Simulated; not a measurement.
# LuInCo₄, space group F-43m: a conversion between chain and input file

Program: the DFT code, driven from Python.

Contents of `input.yaml`:
```yaml
crystal:
  lattice:
    - [0.0, 3.506846, 3.506846]
    - [3.506846, 0.0, 3.506846]
    - [3.506846, 3.506846, 0.0]
  atoms:
    - { symbol: Lu, position: [0.75, 0.75, 0.75] }
    - { symbol: In, position: [0.0, 0.0, 0.0] }
    - { symbol: Co, position: [0.374762, 0.875714, 0.374762], spin: 3.2 }
    - { symbol: Co, position: [0.374762, 0.374762, 0.374762], spin: 3.2 }
    - { symbol: Co, position: [0.875714, 0.374762, 0.374762], spin: 3.2 }
    - { symbol: Co, position: [0.374762, 0.374762, 0.875714], spin: 3.2 }
magnetization:
  spin_polarized: true
kpoints:
  mp_grid: { kspacing: 0.3 }
hamiltonian:
  xc: pbesol
scf:
  occupations: { method: fermi_dirac, width: 0.15 }
basis:
  ecutwfc: 470
output:
  stress: true
  eigenvalues: true
relax:
  f_tol: 0.02
  cell: {}
```

The cells in order, each with its output:

**Cell 1**
```python
import dft as az
```

**Cell 2**
```python
model = az.Calculation.from_yaml("input.yaml")
print(model.to_python())
```
Output:
```text
(
    az.Lattice.of(((0.0, 3.506846, 3.506846), (3.506846, 0.0, 3.506846), (3.506846, 3.506846, 0.0)))
    .atom("Lu", (0.75, 0.75, 0.75))
    .atom("In", (0.0, 0.0, 0.0))
    .atom("Co", (0.374762, 0.875714, 0.374762), moment=3.2)
    .atom("Co", (0.374762, 0.374762, 0.374762), moment=3.2)
    .atom("Co", (0.875714, 0.374762, 0.374762), moment=3.2)
    .atom("Co", (0.374762, 0.374762, 0.875714), moment=3.2)
    .calculation()
    .basis(cutoff=470.0)
    .kpoints(spacing=0.3)
    .functional("pbesol")
    .spin("collinear")
    .occupations(method="fermi_dirac", width=0.15)
    .relax(force_tolerance=0.02, cell=True)
    .stress()
    .band_table(publish=True)
)
```

The input is only written out: it wasn't run, and its settings aren't tested. The structure comes from a database and needn't be a stable phase.

The run behind this (6 atoms in its input) took 0.4 s of wall time on one thread of Intel Xeon 6975P-C (Granite Rapids). The host was shared, and the program was a development build.
